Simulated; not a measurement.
# V2CuO6 (P-1): probes of nuclei, edges and cores

Aim: for V2CuO6 (P-1) in the cell below, make these runs: field gradients and densities at the nuclei; the cell as listed in the source, atoms relaxed.

Computed with an electronic-structure code (DFT PBE+U (U_eff = 4 eV on Cu 3d), scalar-relativistic, plane waves, PAW, unless a step's input says otherwise).

## (1) The starting structure

It takes space group P-1 (No. 2, triclinic). Conventional cell: a = 3.627 Å, b = 5.115 Å, c = 6.895 Å, α = 81.26°, β = 85.71°, γ = 75.71°. V (site symmetry 1) is surrounded by 5 O at 1.66 to 2.01 Å. Cu (site symmetry -1) has 4 O at 1.93 to 1.96 Å as nearest neighbours. O (site symmetry 1) is surrounded by 1 V at 1.66 Å and 1 Cu at 1.93 Å. Around O (site symmetry 1) lie 1 V at 1.67 Å and 1 Cu at 1.96 Å. O (site symmetry 1) has 3 V at 1.89 to 2.01 Å as nearest neighbours.

Structure file:

```
CELL_PARAMETERS angstrom
-3.62355 0.13800 -0.08856
-1.46251 -4.87227 0.53101
-0.62568 -1.47111 13.86883
ATOMIC_POSITIONS crystal
V 0.78129 0.38526 0.09194
V 0.21871 0.11474 0.40806
Cu 0.00000 0.75000 0.25000
O 0.90065 0.04483 0.13382
O 0.09935 0.45517 0.36618
O 0.72787 0.54343 0.18603
O 0.27213 0.95657 0.31397
O 0.73608 0.05047 0.44720
O 0.26392 0.44953 0.05280
V 0.78129 0.88526 0.59194
V 0.21871 0.61474 0.90806
Cu 0.00000 0.25000 0.75000
O 0.90065 0.54483 0.63382
O 0.09935 0.95517 0.86618
O 0.72787 0.04343 0.68603
O 0.27213 0.45657 0.81397
O 0.73608 0.55047 0.94720
O 0.26392 0.94953 0.55280
```

An earlier run at PBE+U (U_eff = 4 eV on Cu 3d) left this cell at 13.603 Å³/atom and -0.01 GPa (6×4×2 mesh). The large moments point both ways and cancel.

## (2) Field gradients and densities at the nuclei

The input, input.yaml:

```yaml
crystal:
  lattice:
    - [-3.6235516889, 0.1380000292, -0.0885641742]
    - [-1.4625061619, -4.8722654854, 0.5310121384]
    - [-0.6256810912, -1.4711095395, 13.868829316]
  atoms:
    - { symbol: V, position: [-0.2187113489, -0.6147449547, 0.0919424856] }
    - { symbol: V, position: [-0.7812886511, -0.8852550453, 0.4080575144] }
    - { symbol: Cu, position: [0.0, -0.25, 0.25], spin: 0.71 }
    - { symbol: O, position: [-0.0993505918, -0.95516625, 0.1338157277] }
    - { symbol: O, position: [-0.9006494082, -0.54483375, 0.3661842723] }
    - { symbol: O, position: [-0.2721310799, -0.4565689466, 0.1860283905] }
    - { symbol: O, position: [-0.7278689201, -1.0434310534, 0.3139716095] }
    - { symbol: O, position: [-0.2639230271, -0.9495294601, 0.4471959403] }
    - { symbol: O, position: [-0.7360769729, -0.5504705399, 0.0528040597] }
    - { symbol: V, position: [-0.2187113508, -0.1147449547, 0.5919424876] }
    - { symbol: V, position: [-0.7812886492, -0.3852550453, 0.9080575124] }
    - { symbol: Cu, position: [0.0, 0.25, 0.75], spin: -0.71 }
    - { symbol: O, position: [-0.0993505929, -0.4551662509, 0.6338157283] }
    - { symbol: O, position: [-0.9006494071, -0.0448337491, 0.8661842717] }
    - { symbol: O, position: [-0.2721310818, 0.0434310526, 0.6860283928] }
    - { symbol: O, position: [-0.7278689182, -0.5434310526, 0.8139716072] }
    - { symbol: O, position: [-0.2639230245, -0.4495294617, 0.9471959384] }
    - { symbol: O, position: [-0.7360769755, -0.0504705383, 0.5528040616] }
basis:
  ecutwfc: 420
  ecutrho_ratio: 4
kpoints:
  mp_grid: { grid: [6, 4, 2] }
hamiltonian:
  xc: pbe
  hubbard: { sites: [{ species: Cu, l: d, u_eff: 4.0 }] }
scf:
  occupations: { method: gaussian, width: 0.05 }
  lower_state_search: "off"
output:
  forces: true
  stress: true
  eigenvalues: true
  populations: true
  hubbard: { sites: [{ species: Cu, l: d }] }
  efg:
    contact_densities: true
    quadrupole_moments_barn: { O: -0.02558, Cu: -0.22, V: -0.052 }
magnetization:
  spin_polarized: true
checkpoint:
  read: start.run
  write: ck
  compress: false
  write_wavefunctions: false
  write_every: 100000
```

The run starts from a saved state of the same cell, the folder start.run.

On the command line:

```
$ dft run input.yaml --threads 4 --pin off --max-ram 10240MiB --backend cpu --events-out ev --progress --plain --runs-dir out
```

The program printed:

```text
Warning: RAYON_NUM_THREADS=4 ignored (pool sized by the plan → 4); use --threads N
V: projections on atomic orbitals take those of the free atom [Ne] 3s2 3p6 3d3 4s2, of charge +0.00 (hamiltonian.pseudopotentials.projection_atoms); the dataset's partial waves leave at most 5.8e-7 of an orbital's norm unspanned inside its sphere
Cu: projections on atomic orbitals take those of the free atom [Ne] 3s2 3p6 3d10 4s1, of charge +0.00 (hamiltonian.pseudopotentials.projection_atoms); the dataset's partial waves leave at most 2.0e-6 of an orbital's norm unspanned inside its sphere
O: projections on atomic orbitals take those of the free atom [He] 2s2 2p4, of charge +0.00 (hamiltonian.pseudopotentials.projection_atoms); the dataset's partial waves leave at most 1.9e-8 of an orbital's norm unspanned inside its sphere
Engine: dft, x86_64-unknown-linux-gnu
Pseudopotentials: kind: paw
Pseudopotential: V, paw, valence charge 13, recommended cutoff 420 eV (normal), V.paw
Pseudopotential: Cu, paw, valence charge 19, recommended cutoff 420 eV (normal), Cu.paw
Pseudopotential: O, paw, valence charge 6, recommended cutoff 420 eV (normal), O.paw
Functional definition: PBE
  parameter kappa = 0.804
  parameter beta = 0.06672455060314922
  exchange = pbe_x(kappa = kappa, mu = beta*pi^2/3)
  correlation = pbe_c(beta = beta)
Crystal: 18 atoms, lattice volume = 244.855 Å³
Basis set: ecut = 420 eV, 4783 PW (Γ), exchange–correlation on 50×72×192 points (8 copies of the dense FFT grid, shifted against one another)
Bands: 100, of which v1, the nominal top of the filled ones, is band 81 counted from 1 (80 counted from 0)
Symmetry: 2 space group operations
Space group: P-1 (ITA 2), of the structure as read, at distance tolerance 6.3e-5 Å
Magnetic group: BNS 2.7 (UNI 7), of the structure as read, at distance tolerance 6.3e-5 Å
k-points: 28 of 48
Non-local potential: V, projectors of the file, l = 0: 3, l = 1: 2, l = 2: 3, l = 3: 1
Non-local potential: Cu, projectors of the file, l = 0: 3, l = 1: 2, l = 2: 3, l = 3: 1
Non-local potential: O, projectors of the file, l = 0: 2, l = 1: 2, l = 2: 1
PAW form: soft (Blöchl's): semilocal exchange-correlation on the pseudo side does not see the compensation charge
PAW one-centre angular grid: V, 590 points (default); XC on 64 Gauss nodes
PAW one-centre angular grid: Cu, 590 points (default); XC on 64 Gauss nodes
PAW one-centre angular grid: O, 110 points (default); XC on 64 Gauss nodes
Initial density: read from a saved state, or passed on in memory by an earlier SCF of this step, an earlier step, the calling program or the single point that the run made first
Stability of the state it starts from, as read at its close in the collinear treatment: not read negative (Ritz values of 1 − χ₀K, real part plus size of imaginary part, from 0.87 to 7.3, by its mixing steps under the symmetry group of the SCF that read it); its run was given moments
Starting moments: Σ|m| = 1.42 μB on 2 of 18 sites; this step starts from the density that it was given
Initial wavefunctions: pseudopotential atomic-orbital guess
Functional: x = pbe(κ = 0.804, μ = 0.2195149727645171), c = pbe(β = 0.06672455060314922)
the translation (0, 0.5, 0.5) carries every atom to within crystal.symmetry.tolerance of an atom of its element with the starting moment reversed, but both spin channels are solved: the run starts from a saved state that isn't shown to keep it, or this solve from the single point that its walk made first
iter 1 solved again at ethr=9.22e-8 eV; its pass at ethr=3.10e-3 eV (dr2=1.49e-4 eV) is discarded
SCF iter   1: F=—  HF=-31712.898724 eV  |F-HF|=—  |Δ(HF+E_count)|=         —  Δρ=9.66e-7 (↑9.66e-7 ↓9.33e-7)  dr2=7.73e-9  dr2_m=1.34e-11  M=0.000 μB ∫|m|=2.120 μB  β_m=0.30  ethr=9.22e-8  ⟨swp⟩=3.2  Hψ=35456  notcnv=0
eigensolver tolerance schedule: the retry pair's looser diagonalisation over-reported the residual by 19318.51 of it (diagonalisation noise at 1.35 of the residual, at the tolerance the schedule requests for it); recorded, not acted on — ethr = c·dr2/N_el stays at c = 1.0e-1
preconditioner: auto → Resta (q_TF=auto, 2.547 Å⁻¹)  ε∞=8.2  [insulator: Δε(μ)=1.447 eV  Ē_g=9.461 eV  σ=0.050 eV  W_gap=1.00  n_scr=70 (ndim 8)  ℏωp=25.3 eV  f_vac=0.213  D(μ)=0.00/eV (n_scr^D=0)  ε∞_Penn≈8.2]
spin=Collinear: Resta preconditioning applied to the charge; magnetization (m = ρ↑ − ρ↓) channel mixes plain (no charge-response kernel on spin).
SCF iter   2: F=—  HF=-31712.899003 eV  |F-HF|=—  |Δ(HF+E_count)|=   2.79e-4  Δρ=9.51e-7 (↑9.51e-7 ↓9.47e-7)  dr2=9.68e-9  dr2_m=4.37e-12  M=0.000 μB ∫|m|=2.120 μB  β_m=0.30  ethr=4.77e-12  ⟨swp⟩=6.0  Hψ=18446  notcnv=0
SCF iter   3: F=-31712.899003 eV  HF=-31712.899003 eV  |F-HF|=1.12e-9  |Δ(HF+E_count)|=  9.86e-10  Δρ=3.57e-7 (↑3.57e-7 ↓3.54e-7)  dr2=1.24e-9  dr2_m=1.24e-12  M=0.000 μB ∫|m|=2.120 μB  ethr=4.77e-12  ⟨swp⟩=1.6  Hψ=11501  notcnv=0
SCF 1 converged in 3 iterations: F = -31712.899003 eV  dr2 = 1.24e-9
SCF converged after 3 iterations
Magnetization: 0.0000 μB (81.0000 up, 81.0000 down)
Absolute magnetization: 2.0982 μB (∫|ρ↑−ρ↓|, with the PAW one-centre terms)
Spin contamination: 1.0064 ħ² per cell (⟨S²⟩ above its minimum at these occupations)
Per-site moments (μB) at R_I (Å): [(0.02472473789565433, 0.6848650243311643), (0.024724737895654325, 0.6848650243311644), (0.6425205116739163, 0.7963993748755157), (0.05285434038664752, 0.6848650243311643), (0.05285434038664737, 0.6848650243311644), (0.05995698963170649, 0.6891731467507963), (0.05995698963170644, 0.6891731467507963), (0.0025825309017066555, 0.7804705378178057), (0.0025825309017068615, 0.7804705378178057), (-0.024724717221771185, 0.6848650250204895), (-0.024724717221771164, 0.6848650250204888), (-0.6425205012826656, 0.7963993715080162), (-0.05285434960189459, 0.6848650250204895), (-0.05285434960189444, 0.6848650250204888), (-0.05995699804174714, 0.6891731472306633), (-0.05995699804174714, 0.6891731472306633), (-0.0025825466686307686, 0.7804705385198467), (-0.0025825466686307716, 0.7804705385198466)]
Free energy (F): -31712.899003 eV
Harris-Foulkes:  -31712.899003 eV  (|F-HF|=1.12e-9)
Internal energy: -31712.899003 eV  (E = F + TS)
E sigma→0 (E₀):  -31712.899003 eV
Fermi energy:    5.100005 eV
--- Per-component energies (eV) ---
  E_band       = -2633.446027
  E_kinetic    = 4022.772933
  E_local      = -23892.734549  (includes V_loc(G=0)·N_el)
  E_nonlocal   = 1146.732978
  E_hartree    = 10108.500085
  E_xc         = -1576.056860
  E_vxc        = -2007.873308  (∫ρ·V_xc dr)
  E_hubbard    = 1.337611  (on-site DFT+U / exact-exchange correction)
  E_vhub       = -34.435367  (the Hubbard potential's part of the band-sum identity)
  E_paw        = -9651.214516  (= ΣΔE_a)
  E_vpaw       = -2084.940440  (= ΣTr[D̂ρ^β])
  E_aug_tail   = 0.030934  (compensation charges beyond the density's cutoff)
  E_ewald      = -11872.267619
  E_smearing   = -0.000000  (= −TS)
  E_closure    = -0.000000  (closes the sum)
  Σ components = -31712.899003   (vs F -31712.899003, Δ=0.00e0)
--- Forces (eV/Å), atoms counted from 1 ---
  atom   1  V      0.00574017     0.00248196    -0.00390683
  atom   2  V     -0.00574017    -0.00248196     0.00390683
  atom   3  Cu     0.00000000     0.00000000     0.00000000
  atom   4  O     -0.00167867    -0.00323712     0.00156343
  atom   5  O      0.00167867     0.00323712    -0.00156343
  atom   6  O      0.00118865    -0.00270759     0.00130257
  atom   7  O     -0.00118865     0.00270759    -0.00130257
  atom   8  O      0.00283758     0.00179399    -0.00212999
  atom   9  O     -0.00283758    -0.00179399     0.00212999
  atom  10  V      0.00574025     0.00248197    -0.00390712
  atom  11  V     -0.00574025    -0.00248197     0.00390712
  atom  12  Cu     0.00000000     0.00000000     0.00000000
  atom  13  O     -0.00167864    -0.00323739     0.00156333
  atom  14  O      0.00167864     0.00323739    -0.00156333
  atom  15  O      0.00118877    -0.00270729     0.00130223
  atom  16  O     -0.00118877     0.00270729    -0.00130223
  atom  17  O      0.00283760     0.00179402    -0.00212999
  atom  18  O     -0.00283760    -0.00179402     0.00212999
  max |Σ_I F_I| component: 0.00e0 eV/Å
--- Stress (GPa, compression-positive) ---
       -0.024413       0.011150      -0.000063
        0.011151      -0.004815      -0.009808
       -0.000062      -0.009806       0.011029
  P = ⅓ Tr σ = -0.0061 GPa (-0.061 kbar)
--- PAW observables at the nuclei: V_zz in 10²¹ V/m², potentials from the cell's mean, atoms counted from 1 ---
  atom   1  V  V_zz =    +2.279271   η = 0.4752   by run symmetry: allowed   C_q = -2.8659 MHz
            electrostatic potential = -2685.125922 V   contact ρ = 66017.778253 e/Å³   contact ρ_s (e/Å³): all electrons +0.245868, valence +0.302599
  atom   2  V  V_zz =    +2.279271   η = 0.4752   by run symmetry: allowed   C_q = -2.8659 MHz
            electrostatic potential = -2685.125922 V   contact ρ = 66017.778253 e/Å³   contact ρ_s (e/Å³): all electrons +0.245868, valence +0.302599
  atom   3  Cu V_zz =   -12.666044   η = 0.0738   by run symmetry: allowed   C_q = +67.3780 MHz
            electrostatic potential = -3750.703664 V   contact ρ = 147547.372508 e/Å³   contact ρ_s (e/Å³): all electrons -1.321355, valence +0.799394
  atom   4  O  V_zz =    -3.871689   η = 0.8345   by run symmetry: allowed   C_q = +2.3947 MHz
            electrostatic potential = -619.863481 V   contact ρ = 2159.694817 e/Å³   contact ρ_s (e/Å³): all electrons +0.482059, valence +0.561155
  atom   5  O  V_zz =    -3.871689   η = 0.8345   by run symmetry: allowed   C_q = +2.3947 MHz
            electrostatic potential = -619.863481 V   contact ρ = 2159.694817 e/Å³   contact ρ_s (e/Å³): all electrons +0.482059, valence +0.561155
  atom   6  O  V_zz =    -4.748136   η = 0.9098   by run symmetry: allowed   C_q = +2.9368 MHz
            electrostatic potential = -619.871924 V   contact ρ = 2159.638169 e/Å³   contact ρ_s (e/Å³): all electrons +0.498906, valence +0.589251
  atom   7  O  V_zz =    -4.748136   η = 0.9098   by run symmetry: allowed   C_q = +2.9368 MHz
            electrostatic potential = -619.871924 V   contact ρ = 2159.638169 e/Å³   contact ρ_s (e/Å³): all electrons +0.498906, valence +0.589251
  atom   8  O  V_zz =    -4.989189   η = 0.8358   by run symmetry: allowed   C_q = +3.0859 MHz
            electrostatic potential = -619.906624 V   contact ρ = 2157.261432 e/Å³   contact ρ_s (e/Å³): all electrons -0.002595, valence +0.001575
  atom   9  O  V_zz =    -4.989189   η = 0.8358   by run symmetry: allowed   C_q = +3.0859 MHz
            electrostatic potential = -619.906624 V   contact ρ = 2157.261432 e/Å³   contact ρ_s (e/Å³): all electrons -0.002595, valence +0.001575
  atom  10  V  V_zz =    +2.279272   η = 0.4752   by run symmetry: allowed   C_q = -2.8659 MHz
            electrostatic potential = -2685.125923 V   contact ρ = 66017.778252 e/Å³   contact ρ_s (e/Å³): all electrons -0.245868, valence -0.302599
  atom  11  V  V_zz =    +2.279272   η = 0.4752   by run symmetry: allowed   C_q = -2.8659 MHz
            electrostatic potential = -2685.125923 V   contact ρ = 66017.778252 e/Å³   contact ρ_s (e/Å³): all electrons -0.245868, valence -0.302599
  atom  12  Cu V_zz =   -12.666043   η = 0.0738   by run symmetry: allowed   C_q = +67.3780 MHz
            electrostatic potential = -3750.703663 V   contact ρ = 147547.372508 e/Å³   contact ρ_s (e/Å³): all electrons +1.321355, valence -0.799394
  atom  13  O  V_zz =    -3.871689   η = 0.8345   by run symmetry: allowed   C_q = +2.3947 MHz
            electrostatic potential = -619.863479 V   contact ρ = 2159.694817 e/Å³   contact ρ_s (e/Å³): all electrons -0.482059, valence -0.561155
  atom  14  O  V_zz =    -3.871689   η = 0.8345   by run symmetry: allowed   C_q = +2.3947 MHz
            electrostatic potential = -619.863479 V   contact ρ = 2159.694817 e/Å³   contact ρ_s (e/Å³): all electrons -0.482059, valence -0.561155
  atom  15  O  V_zz =    -4.748136   η = 0.9098   by run symmetry: allowed   C_q = +2.9368 MHz
            electrostatic potential = -619.871920 V   contact ρ = 2159.638169 e/Å³   contact ρ_s (e/Å³): all electrons -0.498906, valence -0.589251
  atom  16  O  V_zz =    -4.748136   η = 0.9098   by run symmetry: allowed   C_q = +2.9368 MHz
            electrostatic potential = -619.871920 V   contact ρ = 2159.638169 e/Å³   contact ρ_s (e/Å³): all electrons -0.498906, valence -0.589251
  atom  17  O  V_zz =    -4.989189   η = 0.8358   by run symmetry: allowed   C_q = +3.0859 MHz
            electrostatic potential = -619.906625 V   contact ρ = 2157.261432 e/Å³   contact ρ_s (e/Å³): all electrons +0.002595, valence -0.001575
  atom  18  O  V_zz =    -4.989189   η = 0.8358   by run symmetry: allowed   C_q = +3.0859 MHz
            electrostatic potential = -619.906625 V   contact ρ = 2157.261432 e/Å³   contact ρ_s (e/Å³): all electrons +0.002595, valence -0.001575
--- Band table (eV; the first three rows and the last of 56) ---
  k-point 0 ↑: bands = ["-107.6199", "-106.7502", "-65.4416", "-65.3269", "-64.2912", "-64.2630", "-64.1244", "-63.8160", "-59.7681", "-59.7680", "-59.7289", "-59.7288", "-33.7632", "-33.7630", "-33.7137", "-33.7137", "-33.6955", "-33.6950", "-33.5992", "-33.5985", "-33.5767", "-33.5766", "-33.5289", "-33.5288", "-13.4212", "-13.3733", "-12.5940", "-12.3984", "-12.1911", "-12.0398", "-12.0144", "-11.9447", "-11.8934", "-11.8621", "-11.7833", "-11.6543", "-1.4204", "-0.6899", "-0.5002", "-0.4087", "-0.3761", "-0.3067", "-0.1438", "-0.1382", "0.1342", "0.3115", "0.3922", "0.5790", "0.7487", "0.7804", "0.9430", "0.9761", "1.0817", "1.2288", "1.3386", "1.5561", "1.6360", "1.7709", "1.8789", "1.8912", "2.1150", "2.2098", "2.4143", "2.4385", "2.5267", "2.5439", "2.7340", "2.8318", "2.8649", "2.9054", "2.9507", "2.9989", "3.0393", "3.1428", "3.3259", "3.3565", "3.4664", "3.5311", "3.7293", "3.9597", "4.2908", "5.8416", "7.0122", "7.1874", "7.2942", "7.4872", "7.8533", "7.8949", "8.0486", "8.0938", "8.3117", "8.4309", "8.5158", "8.5239", "8.8546", "9.3083", "9.4001", "9.4382", "9.6365", "9.7495"]
[... 3 lines left out ...]
Occupation matrices written to <dir>
--- Löwdin populations: 18 sites ---
  site symbol       q [e]    m [muB]
     0      V     11.5998     0.0323
     1      V     11.5998     0.0323
     2     Cu     17.7701     0.5908
     3      O      6.5692     0.0747
     4      O      6.5692     0.0747
     5      O      6.6022     0.0819
     6      O      6.6022     0.0819
     7      O      6.6935     0.0036
     8      O      6.6935     0.0036
     9      V     11.5998    -0.0323
    10      V     11.5998    -0.0323
    11     Cu     17.7701    -0.5908
    12      O      6.5692    -0.0747
    13      O      6.5692    -0.0747
    14      O      6.6022    -0.0819
    15      O      6.6022    -0.0819
    16      O      6.6935    -0.0036
    17      O      6.6935    -0.0036
  spilling = 0.003709 (of n_electrons = 162.000000)
--- Occupation matrices: 2 shells (run DFT+U table (all-electron-ortho-atomic); ε = 2.65e-4) ---
  Cu2 d_3D: site group Ci (-1)
  Cu2 d_3D up     Tr n = 4.9396  λ = 0.977 0.984 0.991 0.993 0.994  [yz 0.61 Ag(1.00) | xy 0.34 Ag(1.00) | xz 0.46 Ag(1.00) | z2 0.71 Ag(1.00) | x2-y2 0.71 Ag(1.00)]
  Cu2 d_3D dn     Tr n = 4.3380  λ = 0.378 0.982 0.990 0.993 0.994  [yz 0.61 Ag(1.00) | xy 0.39 Ag(1.00) | xz 0.47 Ag(1.00) | z2 0.69 Ag(1.00) | x2-y2 0.56 Ag(1.00)]
  Cu11 d_3D: site group Ci (-1)
  Cu11 d_3D up     Tr n = 4.3380  λ = 0.378 0.982 0.990 0.993 0.994  [yz 0.61 Ag(1.00) | xy 0.39 Ag(1.00) | xz 0.47 Ag(1.00) | z2 0.69 Ag(1.00) | x2-y2 0.56 Ag(1.00)]
  Cu11 d_3D dn     Tr n = 4.9396  λ = 0.977 0.984 0.991 0.993 0.994  [yz 0.61 Ag(1.00) | xy 0.34 Ag(1.00) | xz 0.46 Ag(1.00) | z2 0.71 Ag(1.00) | x2-y2 0.71 Ag(1.00)]
  Tr n, λ and their labels are of the run-group-symmetrised matrices; stabiliser: 4 of 8 elements of G0×{1,Θ} (closed), max defect 2.1e-8 at τ = 5.6e-5
```

Wall time 14 s (4 threads of AMD EPYC 9R45 (Zen 5), shared host); peak memory 1.8 GiB.

This gives: volume 13.603 Å³/atom, pressure -0.01 GPa, gap on the mesh 1.45 eV, moments in the atoms' spheres Cu 0.64, -0.64; O 0.05, 0.06, -0.05, -0.06 μB.

```csv
site,Vzz (10²¹ V/m²),η,isotope,CQ (MHz)
V1,2.279,0.48,51V,-2.87
V2,2.279,0.48,51V,-2.87
Cu3,-12.666,0.07,63Cu,67.38
O4,-3.872,0.83,17O,2.39
O5,-3.872,0.83,17O,2.39
O6,-4.748,0.91,17O,2.94
O7,-4.748,0.91,17O,2.94
O8,-4.989,0.84,17O,3.09
O9,-4.989,0.84,17O,3.09
V10,2.279,0.48,51V,-2.87
V11,2.279,0.48,51V,-2.87
Cu12,-12.666,0.07,63Cu,67.38
O13,-3.872,0.83,17O,2.39
O14,-3.872,0.83,17O,2.39
O15,-4.748,0.91,17O,2.94
O16,-4.748,0.91,17O,2.94
O17,-4.989,0.84,17O,3.09
O18,-4.989,0.84,17O,3.09
```

(Part 1 of 2 ends here.)
